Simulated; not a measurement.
Debugging a convergence test of the k-point mesh of RbBiO₃, space group Pm-3m (the Python package of the program (0.2.0)).

Contents of `POSCAR`:
```text
RbBiO3
1.0
   4.25982200    0.00000000    0.00000000
   0.00000000    4.25982200    0.00000000
   0.00000000    0.00000000    4.25982200
Rb Bi O
1 1 3
Direct
   0.00000000    0.00000000    0.00000000
   0.50000000    0.50000000    0.50000000
   0.50000000    0.50000000    0.00000000
   0.50000000    0.00000000    0.50000000
   0.00000000    0.50000000    0.50000000
```

The script, `run_kconv.py`:
```python
'''k-point test for RbBiO3.'''

import dft as az
from ase.io import read


def main() -> None:
    atoms = read('POSCAR', format='vasp')
    xtal = az.Crystal.from_ase(atoms)

    job = (
        xtal.calculation()
        .functional(az.Functional.PBESOL)
        .pseudopotentials('paw')
        .occupations('Fixed')  # no smearing
        .forces()  # eV per angstrom
        .stress()
    )

    rows = []
    for value in [(2, 2, 2), (3, 3, 3), (4, 4, 4), (5, 5, 5), (7, 7, 7)]:
        data = job.kpoints(*value).run(threads=1).report
        rows.append((value, data['free_energy_ev'] / len(data['lattice']['sites']), data['n_iterations'], sum(data['stress_gpa'][i][i] for i in range(3)) / 3, max(abs(f) for row in data['forces_ev_ang'] for f in row), data['n_kpoints']))

    print('        mesh   F/atom (eV)    iterations       P (GPa)  max component (eV/A)      k-points')
    for row in rows:
        print(f'{str(row[0]):>12s}  {row[1]:12.5f}  {row[2]:12d}  {row[3]:12.3f}  {row[4]:20.4f}  {row[5]:12d}')

    # differences from the last row
    for row in rows[:-1]:
        shift = 1000 * (row[1] - rows[-1][1])
        print(f'{row[0]}: {shift:+.2f} meV/atom' + ('  (within 5 meV)' if abs(shift) < 5 else ''))


if __name__ == '__main__':
    main()
```

```console
$ python run_kconv.py
DeckWarning: basis.ecutwfc = 420 eV, auto-derived from the records' recommended cutoffs: set by Rb (normal level)
RunWarning: iter 1: σ=0 fill of 21 bands saw a band overlap (occupied 7.6324 eV > unoccupied 6.8833 eV) — on an unconverged iterate often a transient of an unconverged empty band; one that stands at the close is told there (band_overlap_at_count); if the run [...]
RunWarning: a fill by count may have filled part of one level: at k-index 0 the highest filled band, 6.712890 eV, and the lowest empty band, 6.712890 eV, stand 1.776e-15 eV apart, within the solve's uncertainty, 3.162e-4 eV. If they are one level, whatever [...]
RunWarning: the bands overlap at the fill by count (21 filled at each k-point of a channel): the highest filled level, 7.445399 eV at k-index 3, stands 0.7325 eV over the lowest empty one, 6.712890 eV at k-index 0, so that a fill of the lowest levels lies [...]
        mesh   F/atom (eV)    iterations       P (GPa)  max component (eV/A)      k-points
   (2, 2, 2)   -3427.91878             6        -1.314                0.0000             4
   (3, 3, 3)   -3427.85780             6        -2.297                0.0000             4
   (4, 4, 4)   -3427.85932             6        -1.743                0.0000            10
   (5, 5, 5)   -3427.86057             6        -1.573                0.0000            10
   (7, 7, 7)   -3427.86113             6        -1.579                0.0000            20
(2, 2, 2): -57.65 meV/atom
(3, 3, 3): +3.33 meV/atom  (within 5 meV)
(4, 4, 4): +1.81 meV/atom  (within 5 meV)
(5, 5, 5): +0.56 meV/atom  (within 5 meV)
```
(Warnings from the package without file and line, shortened, repeats left out.)

The script ran to its end, but the result can't be trusted. Why?

The fault: fixed occupations, though the bands overlap at this level of theory. Mended:

```diff
--- before
+++ after
@@ -14,3 +14,3 @@
         .pseudopotentials('paw')
-        .occupations('Fixed')  # no smearing
+        .occupations('fermi_dirac', width=0.1)  # the run then minimises F = E - TS
         .forces()  # eV per angstrom
```

After the fix:

```console
$ python run_kconv.py
DeckWarning: basis.ecutwfc = 420 eV, auto-derived from the records' recommended cutoffs: set by Rb (normal level)
        mesh   F/atom (eV)    iterations       P (GPa)  max component (eV/A)      k-points
   (2, 2, 2)   -3427.96805             6        -1.517                0.0000             4
   (3, 3, 3)   -3427.87104             6        -2.247                0.0000             4
   (4, 4, 4)   -3427.87848             6        -0.529                0.0000            10
   (5, 5, 5)   -3427.88511             6         0.188                0.0000            10
   (7, 7, 7)   -3427.88561             6        -0.823                0.0000            20
(2, 2, 2): -82.44 meV/atom
(3, 3, 3): +14.57 meV/atom
(4, 4, 4): +7.13 meV/atom
(5, 5, 5): +0.49 meV/atom  (within 5 meV)
```
(Warnings from the package without file and line.)

Forces vanish by symmetry here and test nothing. Pressure is positive in compression. Spin-orbit coupling, which matters for elements this heavy, is left out. The structure comes from a database of computed cells and needn't be a stable or known phase. Shifts are counted from the finest mesh, which is itself no proven limit. Hardware and time: 6.8 s on 1 thread of Arm Neoverse V2 (shared host), peak memory 0.47 GiB.

(Lines on the test bed's own set-up are left out of the output.)
